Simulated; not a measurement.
# SrMn2As2 (P-3m1): from the first guess to the electronic structure

Aim: bring SrMn2As2 (P-3m1) to zero pressure, then compute its bands, density of states and charges.

Method: DFT PBE, scalar-relativistic, plane waves, PAW.

Spin polarisation is switched off on purpose; where the compound carries moments, volume, stiffness and gap are then not the real material's.

**Experimental background.**

“Collinear antiferromagnetism in trigonal SrMn2As2 revealed by single-crystal neutron diffraction”, 2016, arxiv:1605.02004 reports, for a bulk crystal of SrMn2As2 at 5 K: lattice constant a 4.29 ± 0.01 Å; lattice constant c 7.24 ± 0.01 Å.

The results are compared with them further down.

## Step 1: The starting structure

The structure is trigonal, space group P-3m1 (No. 164). The conventional cell has a = 4.296 Å, b = 4.296 Å, c = 7.300 Å, α = 90.00°, β = 90.00°, γ = 120.00°. Sr (site symmetry -3m) is surrounded by 6 As at 3.28 Å and 6 Mn at 3.76 Å. Mn (site symmetry 3m) is surrounded by 4 As at 2.32 to 2.57 Å. Around As (site symmetry 3m) lie 4 Mn at 2.32 to 2.57 Å and 3 Sr at 3.28 Å.

Structure file:

```cif
data_structure
_symmetry_space_group_name_H-M 'P-3m1'
_symmetry_Int_Tables_number 164
_cell_length_a 4.2962
_cell_length_b 4.2962
_cell_length_c 7.2997
_cell_angle_alpha 90.000
_cell_angle_beta 90.000
_cell_angle_gamma 120.000
_cell_volume 116.68
loop_
_atom_site_label
_atom_site_type_symbol
_atom_site_symmetry_multiplicity
_atom_site_Wyckoff_symbol
_atom_site_fract_x
_atom_site_fract_y
_atom_site_fract_z
_atom_site_occupancy
Sr1 Sr 1 a 0.00000 0.00000 0.00000 1
Mn1 Mn 2 d 0.66667 0.33333 0.38777 1
As1 As 2 d 0.66667 0.33333 0.70594 1
```

## Step 2: Full relaxation

Input file input.yaml:

```yaml
crystal:
  lattice:
    - [4.2962, 0.0, 0.0]
    - [-2.1481, 3.72061834, 0.0]
    - [0.0, 0.0, 7.2997]
  atoms:
    - { symbol: Sr, position: [0.0, 0.0, 0.0] }
    - { symbol: Mn, position: [0.66666667, 0.33333333, 0.387774] }
    - { symbol: Mn, position: [0.33333333, 0.66666667, 0.612226] }
    - { symbol: As, position: [0.66666667, 0.33333333, 0.705941] }
    - { symbol: As, position: [0.33333333, 0.66666667, 0.294059] }
basis:
  ecutwfc: 420
  ecutrho_ratio: 4
kpoints:
  mp_grid: { grid: [10, 10, 6] }
hamiltonian:
  xc: pbe
scf:
  occupations: { method: gaussian, width: 0.05 }
output:
  forces: true
  stress: true
  eigenvalues: true
relax:
  f_tol: 0.01
  max_steps: 60
  cell: { stress_tol: 0.04 }
```

Run with:

```console
> dft run input.yaml --threads 1 --pin off --max-ram 2560MiB --backend cpu --events-out ev --progress --plain --runs-dir out
```

The program printed:

```text
Warning: RAYON_NUM_THREADS=1 ignored (pool sized by the plan → 1); use --threads N
Engine: dft, x86_64-unknown-linux-gnu
Pseudopotentials: kind: paw
Pseudopotential: Sr, paw, valence charge 10, recommended cutoff 420 eV (normal), Sr.paw
Pseudopotential: Mn, paw, valence charge 15, recommended cutoff 420 eV (normal), Mn.paw
Pseudopotential: As, paw, valence charge 15, recommended cutoff 420 eV (normal), As.paw
Functional definition: PBE
  parameter kappa = 0.804
  parameter beta = 0.06672455060314922
  exchange = pbe_x(kappa = kappa, mu = beta*pi^2/3)
  correlation = pbe_c(beta = beta)
Crystal: 5 atoms, lattice volume = 116.682 Å³
Basis set: ecut = 420 eV, 2287 PW (Γ), exchange–correlation on 60×60×100 points (8 copies of the dense FFT grid, shifted against one another)
Bands: 42, of which v1, the nominal top of the filled ones, is band 35 counted from 1 (34 counted from 0)
Symmetry: 12 space group operations
Space group: P-3m1 (ITA 164), of the structure as read, at distance tolerance 4.9e-5 Å
k-points: 72 of 600
Non-local potential: Sr, projectors of the file, l = 0: 3, l = 1: 2, l = 2: 2
Non-local potential: Mn, projectors of the file, l = 0: 3, l = 1: 2, l = 2: 3, l = 3: 1
Non-local potential: As, projectors of the file, l = 0: 2, l = 1: 2, l = 2: 3, l = 3: 1
PAW form: soft (Blöchl's): semilocal exchange-correlation on the pseudo side does not see the compensation charge
PAW one-centre angular grid: Sr, 110 points (default); XC on 64 Gauss nodes
PAW one-centre angular grid: Mn, 590 points (default); XC on 64 Gauss nodes
PAW one-centre angular grid: As, 590 points (default); XC on 64 Gauss nodes
Initial density: superposition of atomic densities (neutral atoms: chi_scale 0, normalization atom), corrected by the library's trained network
Initial wavefunctions: pseudopotential atomic-orbital guess
Functional: x = pbe(κ = 0.804, μ = 0.2195149727645171), c = pbe(β = 0.06672455060314922)
SCF iter   1: F=—  HF=-21054.650098 eV  |F-HF|=—  |Δ(HF+E_count)|=         —  Δρ=3.53e-3  dr2=3.58e-2  ethr=1.77e-3  ⟨swp⟩=8.3  Hψ=13053  notcnv=0
preconditioner: auto → LDOS  [metal: Δε(μ)=0.006 eV  Ē_g=7.456 eV  σ=0.050 eV  W_gap=0.07  n_scr=34 (ndim 8)  ℏωp=19.4 eV  f_vac=0.011  D(μ)=10.00/eV (n_scr^D=134)  β→1.0]
SCF iter   2: F=—  HF=-21054.665049 eV  |F-HF|=—  |Δ(HF+E_count)|=   1.50e-2  Δρ=5.63e-3  dr2=1.18e-1  ethr=5.11e-5  ⟨swp⟩=2.7  Hψ=5288  notcnv=0  defer=113
SCF iter   3: F=—  HF=-21054.651356 eV  |F-HF|=—  |Δ(HF+E_count)|=   1.37e-2  Δρ=1.04e-3  dr2=1.89e-3  ethr=5.11e-5  ⟨swp⟩=2.3  Hψ=4147  notcnv=0  defer=113
SCF iter   4: F=—  HF=-21054.651296 eV  |F-HF|=—  |Δ(HF+E_count)|=   6.06e-5  Δρ=9.53e-4  dr2=1.10e-3  ethr=2.69e-6  ⟨swp⟩=2.0  Hψ=4573  notcnv=0  defer=113
SCF iter   5: F=—  HF=-21054.651167 eV  |F-HF|=—  |Δ(HF+E_count)|=   1.28e-4  Δρ=3.47e-4  dr2=1.26e-4  ethr=1.56e-6  ⟨swp⟩=2.0  Hψ=3376  notcnv=0  defer=113
SCF iter   6: F=—  HF=-21054.651155 eV  |F-HF|=—  |Δ(HF+E_count)|=   1.20e-5  Δρ=5.62e-5  dr2=4.22e-6  ethr=1.80e-7  ⟨swp⟩=2.0  Hψ=3663  notcnv=0  defer=113
SCF iter   7: F=—  HF=-21054.651141 eV  |F-HF|=—  |Δ(HF+E_count)|=   1.41e-5  Δρ=1.22e-5  dr2=1.88e-7  ethr=6.03e-9  ⟨swp⟩=2.0  Hψ=5181  notcnv=0  defer=113
SCF iter   8: F=-21054.651141 eV  HF=-21054.651141 eV  |F-HF|=8.01e-9  |Δ(HF+E_count)|=   1.14e-7  Δρ=4.41e-6  dr2=2.38e-8  ethr=1.43e-10  ⟨swp⟩=9.6  Hψ=12988  notcnv=0
SCF 1 converged in 8 iterations: F = -21054.651141 eV  dr2 = 2.38e-8
relax step   1: F+E_penalty+E_count = -21054.65114143 eV  Δ(F+E_penalty+E_count) = +0.000e0 eV  max|allowed force component| = 3.893e-1 eV/Å  Δτ_max = 0.0000 Å  P = -10.914 GPa  Ω = 116.682 Å³  (8 SCF iters, dr2 threshold 1.00e-7 eV, accepted)
Crystal: 5 atoms, lattice volume = 104.070 Å³
Basis set: ecut = 420 eV, 2029 PW (Γ), exchange–correlation on 60×60×100 points (8 copies of the dense FFT grid, shifted against one another)
Initial density: handed on by an earlier stage of this run
Initial wavefunctions: those handed on with the density
iter 1 solved again at ethr=1.09e-4 eV; its pass at ethr=3.10e-3 eV (dr2=7.65e-2 eV) is discarded
SCF iter   1: F=—  HF=-21055.423509 eV  |F-HF|=—  |Δ(HF+E_count)|=         —  Δρ=6.60e-3  dr2=7.70e-2  ethr=1.09e-4  ⟨swp⟩=1.1  Hψ=17506  notcnv=0
preconditioner: auto → Kerker (q_TF=auto, 2.554 Å⁻¹)  [metal: Δε(μ)=0.008 eV  Ē_g=7.747 eV  σ=0.050 eV  W_gap=0.09  n_scr=34 (ndim 8)  ℏωp=20.6 eV  f_vac=0.000  D(μ)=9.64/eV (n_scr^D=134)]
SCF iter   2: F=—  HF=-21055.412534 eV  |F-HF|=—  |Δ(HF+E_count)|=   1.10e-2  Δρ=4.17e-3  dr2=3.38e-2  ethr=1.09e-4  ⟨swp⟩=2.0  Hψ=3451  notcnv=0
SCF iter   3: F=—  HF=-21055.405390 eV  |F-HF|=—  |Δ(HF+E_count)|=   7.14e-3  Δρ=8.77e-4  dr2=9.47e-4  ethr=4.83e-5  ⟨swp⟩=2.0  Hψ=4411  notcnv=0
SCF iter   4: F=—  HF=-21055.405360 eV  |F-HF|=—  |Δ(HF+E_count)|=   3.01e-5  Δρ=4.33e-4  dr2=3.62e-4  ethr=1.35e-6  ⟨swp⟩=2.0  Hψ=5073  notcnv=0
SCF iter   5: F=—  HF=-21055.405321 eV  |F-HF|=—  |Δ(HF+E_count)|=   3.90e-5  Δρ=2.49e-4  dr2=1.02e-4  ethr=5.17e-7  ⟨swp⟩=2.0  Hψ=4487  notcnv=0
SCF iter   6: F=—  HF=-21055.405334 eV  |F-HF|=—  |Δ(HF+E_count)|=   1.34e-5  Δρ=1.06e-4  dr2=1.49e-5  ethr=1.46e-7  ⟨swp⟩=2.1  Hψ=4071  notcnv=0
SCF iter   7: F=—  HF=-21055.405335 eV  |F-HF|=—  |Δ(HF+E_count)|=   4.04e-7  Δρ=2.45e-5  dr2=1.53e-6  ethr=2.13e-8  ⟨swp⟩=2.1  Hψ=5009  notcnv=0
SCF iter   8: F=-21055.405335 eV  HF=-21055.405335 eV  |F-HF|=8.74e-8  |Δ(HF+E_count)|=   2.07e-7  Δρ=1.18e-5  dr2=2.43e-7  ethr=7.14e-10  ⟨swp⟩=6.7  Hψ=13288  notcnv=0
SCF 2 converged in 8 iterations: F = -21055.405335 eV  dr2 = 2.43e-7
relax step   2: F+E_penalty+E_count = -21055.40533476 eV  Δ(F+E_penalty+E_count) = -7.542e-1 eV  max|allowed force component| = 1.644e-1 eV/Å  Δτ_max = 0.0378 Å  P = -5.009 GPa  Ω = 104.070 Å³  energy of the carried Pulay correction = +1.358e-3 eV  (8 SCF iters, dr2 threshold 5.00e-7 eV, accepted)
Crystal: 5 atoms, lattice volume = 94.929 Å³
Basis set: ecut = 420 eV, 1897 PW (Γ), exchange–correlation on 60×60×100 points (8 copies of the dense FFT grid, shifted against one another)
iter 1 solved again at ethr=1.45e-4 eV; its pass at ethr=3.10e-3 eV (dr2=1.02e-1 eV) is discarded
SCF iter   1: F=—  HF=-21055.562186 eV  |F-HF|=—  |Δ(HF+E_count)|=         —  Δρ=8.43e-3  dr2=1.03e-1  ethr=1.45e-4  ⟨swp⟩=1.9  Hψ=19373  notcnv=0
preconditioner: auto → Kerker (q_TF=auto, 2.593 Å⁻¹)  [metal: Δε(μ)=0.007 eV  Ē_g=7.985 eV  σ=0.050 eV  W_gap=0.07  n_scr=36 (ndim 8)  ℏωp=21.6 eV  f_vac=0.000  D(μ)=9.01/eV (n_scr^D=134)]
SCF iter   2: F=—  HF=-21055.551946 eV  |F-HF|=—  |Δ(HF+E_count)|=   1.02e-2  Δρ=5.14e-3  dr2=4.53e-2  ethr=1.45e-4  ⟨swp⟩=1.6  Hψ=3215  notcnv=0
SCF iter   3: F=—  HF=-21055.544179 eV  |F-HF|=—  |Δ(HF+E_count)|=   7.77e-3  Δρ=8.62e-4  dr2=6.93e-4  ethr=6.47e-5  ⟨swp⟩=2.0  Hψ=5035  notcnv=0
SCF iter   4: F=—  HF=-21055.544304 eV  |F-HF|=—  |Δ(HF+E_count)|=   1.25e-4  Δρ=3.74e-4  dr2=1.97e-4  ethr=9.91e-7  ⟨swp⟩=2.4  Hψ=5291  notcnv=0
SCF iter   5: F=—  HF=-21055.544319 eV  |F-HF|=—  |Δ(HF+E_count)|=   1.44e-5  Δρ=1.42e-4  dr2=3.59e-5  ethr=2.82e-7  ⟨swp⟩=2.0  Hψ=4614  notcnv=0
SCF iter   6: F=—  HF=-21055.544322 eV  |F-HF|=—  |Δ(HF+E_count)|=   3.19e-6  Δρ=7.15e-5  dr2=6.20e-6  ethr=5.14e-8  ⟨swp⟩=2.0  Hψ=4911  notcnv=0
SCF iter   7: F=—  HF=-21055.544319 eV  |F-HF|=—  |Δ(HF+E_count)|=   2.75e-6  Δρ=2.53e-5  dr2=1.30e-6  ethr=8.85e-9  ⟨swp⟩=2.0  Hψ=5093  notcnv=0
SCF iter   8: F=-21055.544319 eV  HF=-21055.544319 eV  |F-HF|=1.58e-7  |Δ(HF+E_count)|=   7.33e-8  Δρ=7.55e-6  dr2=2.30e-7  ethr=7.14e-10  ⟨swp⟩=6.9  Hψ=14912  notcnv=0
SCF 3 converged in 8 iterations: F = -21055.544319 eV  dr2 = 2.30e-7
relax step   3: F+E_penalty+E_count = -21055.54431871 eV  Δ(F+E_penalty+E_count) = -1.390e-1 eV  max|allowed force component| = 3.339e-1 eV/Å  Δτ_max = 0.0549 Å  P = +2.989 GPa  Ω = 94.929 Å³  energy of the carried Pulay correction = +2.445e-3 eV  (8 SCF iters, dr2 threshold 5.00e-7 eV, accepted)
[... 12 lines left out ...]
relax step   4: F+E_penalty+E_count = -21055.57778612 eV  Δ(F+E_penalty+E_count) = -3.347e-2 eV  max|allowed force component| = 1.873e-1 eV/Å  Δτ_max = 0.0155 Å  P = -0.181 GPa  Ω = 97.667 Å³  energy of the carried Pulay correction = +2.110e-3 eV  (7 SCF iters, dr2 threshold 5.00e-7 eV, accepted)
[... 11 lines left out ...]
relax step   5: F+E_penalty+E_count = -21055.58392186 eV  Δ(F+E_penalty+E_count) = -6.136e-3 eV  max|allowed force component| = 1.487e-1 eV/Å  Δτ_max = 0.0186 Å  P = -0.151 GPa  Ω = 97.629 Å³  energy of the carried Pulay correction = +2.114e-3 eV  (7 SCF iters, dr2 threshold 5.00e-7 eV, accepted)
[... 12 lines left out ...]
relax step   6: F+E_penalty+E_count = -21055.59219045 eV  Δ(F+E_penalty+E_count) = -8.269e-3 eV  max|allowed force component| = 1.931e-1 eV/Å  Δτ_max = 0.0909 Å  P = +0.292 GPa  Ω = 97.047 Å³  energy of the carried Pulay correction = +2.185e-3 eV  (8 SCF iters, dr2 threshold 5.00e-7 eV, accepted)
[... 11 lines left out ...]
relax step   7: F+E_penalty+E_count = -21055.59505057 eV  Δ(F+E_penalty+E_count) = -2.860e-3 eV  max|allowed force component| = 8.263e-2 eV/Å  Δτ_max = 0.0362 Å  P = -0.149 GPa  Ω = 97.491 Å³  energy of the carried Pulay correction = +2.131e-3 eV  (7 SCF iters, dr2 threshold 5.00e-7 eV, accepted)
[... 10 lines left out ...]
relax step   8: F+E_penalty+E_count = -21055.59665332 eV  Δ(F+E_penalty+E_count) = -1.603e-3 eV  max|allowed force component| = 4.513e-3 eV/Å  Δτ_max = 0.0177 Å  P = -0.005 GPa  Ω = 97.314 Å³  energy of the carried Pulay correction = +2.152e-3 eV  (6 SCF iters, dr2 threshold 4.31e-7 eV, accepted)
Basis set: ecut = 420 eV, 1897 PW (Γ), exchange–correlation on 54×54×100 points (8 copies of the dense FFT grid, shifted against one another)
Initial wavefunctions: pseudopotential atomic-orbital guess (no wavefunctions were taken with the density)
iter 1 solved again at ethr=1.44e-5 eV; its pass at ethr=3.10e-3 eV (dr2=1.01e-2 eV) is discarded
SCF iter   1: F=—  HF=-21055.594579 eV  |F-HF|=—  |Δ(HF+E_count)|=         —  Δρ=1.60e-4  dr2=5.62e-6  ethr=1.44e-5  ⟨swp⟩=2.5  Hψ=18578  notcnv=0
eigensolver tolerance schedule: the retry pair's looser diagonalisation over-reported the residual by 1796.53 of it (diagonalisation noise at an unbounded share of the residual, at the tolerance the schedule requests for it); recorded, not acted on — ethr = c·dr2/N_el stays at c = 1.0e-1
preconditioner: auto → Kerker (q_TF=auto, 2.583 Å⁻¹)  [metal: Δε(μ)=0.008 eV  Ē_g=7.884 eV  σ=0.050 eV  W_gap=0.09  n_scr=36 (ndim 8)  ℏωp=21.3 eV  f_vac=0.000  D(μ)=3.88/eV (n_scr^D=36)]
SCF iter   2: F=—  HF=-21055.594587 eV  |F-HF|=—  |Δ(HF+E_count)|=   7.81e-6  Δρ=1.10e-4  dr2=6.23e-6  ethr=8.03e-9  ⟨swp⟩=3.0  Hψ=7343  notcnv=0
SCF iter   3: F=—  HF=-21055.594588 eV  |F-HF|=—  |Δ(HF+E_count)|=   9.14e-7  Δρ=2.32e-5  dr2=2.29e-7  ethr=8.03e-9  ⟨swp⟩=2.1  Hψ=4054  notcnv=0
SCF iter   4: F=—  HF=-21055.594588 eV  |F-HF|=—  |Δ(HF+E_count)|=   9.76e-8  Δρ=1.05e-5  dr2=1.44e-7  ethr=3.27e-10  ⟨swp⟩=2.0  Hψ=5516  notcnv=0
SCF iter   5: F=—  HF=-21055.594588 eV  |F-HF|=—  |Δ(HF+E_count)|=   1.27e-8  Δρ=5.51e-6  dr2=5.34e-8  ethr=2.06e-10  ⟨swp⟩=2.0  Hψ=4925  notcnv=0
SCF iter   6: F=—  HF=-21055.594588 eV  |F-HF|=—  |Δ(HF+E_count)|=   2.03e-9  Δρ=1.39e-6  dr2=4.03e-9  ethr=7.64e-11  ⟨swp⟩=1.5  Hψ=3134  notcnv=0
SCF iter   7: F=—  HF=-21055.594588 eV  |F-HF|=—  |Δ(HF+E_count)|=  8.73e-11  Δρ=7.76e-7  dr2=6.27e-10  ethr=5.75e-12  ⟨swp⟩=2.0  Hψ=3514  notcnv=0
SCF iter   8: F=—  HF=-21055.594588 eV  |F-HF|=—  |Δ(HF+E_count)|=  5.82e-11  Δρ=3.65e-7  dr2=9.96e-11  ethr=1.00e-12  ⟨swp⟩=2.0  Hψ=3742  notcnv=0
SCF iter   9: F=-21055.594588 eV  HF=-21055.594588 eV  |F-HF|=7.28e-12  |Δ(HF+E_count)|=  1.46e-11  Δρ=5.11e-8  dr2=1.92e-12  ethr=1.00e-12  ⟨swp⟩=5.0  Hψ=11570  notcnv=0
SCF 9 converged in 9 iterations: F = -21055.594588 eV  dr2 = 1.92e-12
relax step   9: F+E_penalty+E_count = -21055.59458790 eV  Δ(F+E_penalty+E_count) = +2.065e-3 eV  max|allowed force component| = 4.162e-3 eV/Å  Δτ_max = 0.0000 Å  P = -0.005 GPa  Ω = 97.314 Å³  stress off target by 2.24e-2 GPa  SCF on the basis re-selected at this cell (its energy is not comparable with the rows above)  (9 SCF iters)
basis re-selected at this cell: Δ(F+E_penalty+E_count) = +2.065e-3 eV, ΔP = -0.001 GPa vs the last step (what re-selecting the basis moved, of the pressure what is left beyond the Pulay correction that the steps carried, after the strain that the cell walked since its last selection, with what the two solves' SCF thresholds leave and, on support functions, any second-order correction that the steps lacked; it is no measure of the basis error at this ecutwfc). The dense FFT grid was sized anew with the basis: this SCF ran on 27×27×50 points, the steps before it on 30×30×50, so part of this shift can come from that change (see relax.cell in the input reference). This SCF's stress stands 2.24e-2 GPa from its target on what of the cell is left free (relax.cell.stress_tol is 4.00e-2 GPa) and its largest allowed force component is 4.16e-3 eV/Å (relax.f_tol is 1.00e-2 eV/Å): within both
SCF converged after 9 iterations
Free energy (F): -21055.594588 eV
Harris-Foulkes:  -21055.594588 eV  (|F-HF|=7.28e-12)
Internal energy: -21055.589741 eV  (E = F + TS)
E sigma→0 (E₀):  -21055.592164 eV
Entropy (-TS):   -0.004847 eV (-0.969 meV/atom)
Fermi energy:    12.084582 eV
--- Per-component energies (eV) ---
  E_band       = -1020.947199
  E_kinetic    = 1072.487350
  E_local      = -10278.807177  (includes V_loc(G=0)·N_el)
  E_nonlocal   = -656.982729
  E_hartree    = 4817.644221
  E_xc         = -562.495575
  E_vxc        = -616.369561  (∫ρ·V_xc dr)
  E_paw        = -8966.003287  (= ΣΔE_a)
  E_vpaw       = -176.563458  (= ΣTr[D̂ρ^β])
  E_aug_tail   = -0.000002  (compensation charges beyond the density's cutoff)
  E_ewald      = -6481.432541
  E_smearing   = -0.004847  (= −TS)
  E_closure    = -0.000000  (closes the sum)
  Σ components = -21055.594588   (vs F -21055.594588, Δ=0.00e0)
--- Forces (eV/Å), atoms counted from 1 ---
  atom   1  Sr     0.00000000     0.00000000     0.00000000
  atom   2  Mn     0.00000000    -0.00000000     0.00416221
  atom   3  Mn     0.00000000     0.00000000    -0.00416221
  atom   4  As    -0.00000000     0.00000000     0.00376483
  atom   5  As     0.00000000     0.00000000    -0.00376483
  max |Σ_I F_I| component: 1.85e-17 eV/Å
--- Stress (GPa, compression-positive) ---
       -0.019001       0.000000      -0.000000
       -0.000000      -0.019001       0.000000
        0.000000       0.000000       0.022437
  P = ⅓ Tr σ = -0.0052 GPa (-0.052 kbar)
--- Band table (eV; the first three rows and the last of 72) ---
  k-point 0: bands = ["-66.9404", "-66.8932", "-35.8088", "-35.8088", "-35.6814", "-35.6814", "-35.6458", "-35.5802", "-23.3060", "-23.2392", "-23.2363", "-23.2363", "-23.2352", "-23.2352", "-23.2316", "-23.2213", "-23.2213", "-23.2209", "-23.2209", "-5.5075", "-5.2266", "-5.2266", "-0.1146", "1.0745", "6.9781", "8.5706", "8.9442", "8.9442", "9.3724", "9.3724", "11.0900", "11.0900", "11.8140", "12.2438", "12.2438", "13.1793", "13.6245", "13.6245", "14.1848", "14.8193", "14.8193", "15.5777"]
  k-point 1: bands = ["-66.9404", "-66.8932", "-35.8088", "-35.8088", "-35.6814", "-35.6814", "-35.6458", "-35.5802", "-23.3060", "-23.2387", "-23.2363", "-23.2363", "-23.2353", "-23.2353", "-23.2321", "-23.2213", "-23.2213", "-23.2209", "-23.2209", "-5.5091", "-5.2266", "-5.2266", "-0.0539", "0.9918", "7.0852", "8.5048", "8.9229", "8.9229", "9.3950", "9.3950", "11.1187", "11.1187", "11.8234", "12.2292", "12.2292", "12.7482", "13.6138", "13.6138", "14.6823", "14.6823", "14.7745", "15.6762"]
  k-point 2: bands = ["-66.9404", "-66.8932", "-35.8088", "-35.8088", "-35.6814", "-35.6814", "-35.6458", "-35.5802", "-23.3060", "-23.2373", "-23.2363", "-23.2363", "-23.2353", "-23.2353", "-23.2335", "-23.2213", "-23.2213", "-23.2209", "-23.2209", "-5.5125", "-5.2266", "-5.2266", "0.1059", "0.7890", "7.3450", "8.3250", "8.8857", "8.8857", "9.4348", "9.4348", "11.1795", "11.1795", "11.8562", "12.1989", "12.1989", "12.2588", "13.5851", "13.5851", "14.4667", "14.4667", "15.5824", "15.9814"]
  k-point 71: bands = ["-66.9196", "-66.9136", "-35.8308", "-35.7858", "-35.7698", "-35.6639", "-35.5844", "-35.5804", "-23.3034", "-23.2379", "-23.2377", "-23.2356", "-23.2351", "-23.2351", "-23.2221", "-23.2208", "-23.2206", "-23.2206", "-23.1915", "-5.5990", "-5.5052", "-5.3321", "1.2347", "1.3857", "7.6467", "7.6975", "8.2616", "8.6012", "9.1483", "9.1871", "10.5260", "10.5992", "10.9497", "11.0707", "12.0046", "12.1517", "12.3305", "12.7248", "12.8755", "13.7455", "15.0900", "15.2724"]
--- Relaxed structure (8 steps of the walk, 8 accepted, 1 SCFs on fresh bases) ---
  F+E_penalty+E_count = -21055.59458790 eV   max|allowed force component| = 4.162e-3 eV/Å   (the final SCF, on the basis selected at the relaxed cell)
  cell:  # Å, volume = 97.3142 Å³
    - [3.8872750042199034, -1.5679882274760275e-33, -4.211932177502304e-17]
    - [-1.9436375021099517, 3.366478905150697, 2.1059660887511524e-17]
    - [-7.15652002118941e-17, 6.137657858245267e-33, 7.436265267593932]
  atoms:
    - { symbol: Sr, position: [-2.792822837851957e-34, -1.5809498586434506e-34, 7.366936689902466e-19] }
    - { symbol: Mn, position: [0.6666666666666666, 0.3333333333333333, 0.4132863587750991] }
    - { symbol: Mn, position: [0.3333333333333333, 0.6666666666666666, 0.5867136412249009] }
    - { symbol: As, position: [0.6666666666666666, 0.3333333333333333, 0.717911266455673] }
    - { symbol: As, position: [0.3333333333333333, 0.6666666666666666, 0.282088733544327] }
```

Run time: 2.2 min. Hardware: 1 thread of Intel Xeon Platinum 8488C (Sapphire Rapids), shared host; peak memory 0.64 GiB.

Relaxation path:

```
step  energy from step 1 (meV/atom)  largest force component (eV/Å)  pressure (GPa)  volume (Å³/atom)
   1                            0.0                           0.389          -10.91            23.336
   2                         -150.8                           0.164           -5.01            20.814
   3                         -178.6                           0.334            2.99            18.986
   4                         -185.3                           0.187           -0.18            19.533
   5                         -186.6                           0.149           -0.15            19.526
   6                         -188.2                           0.193            0.29            19.409
   7                         -188.8                           0.083           -0.15            19.498
   8                         -189.1                           0.005            0.00            19.463
   9                         -188.7                           0.004           -0.01            19.463
```

Step 1 is the start. Step 9 repeats the geometry before it on a plane-wave basis chosen anew for the final cell, which shifts the energy by +0.4 meV/atom.

In short: volume 19.463 Å³/atom, pressure -0.01 GPa, no gap.

[end of part 1 of 2]
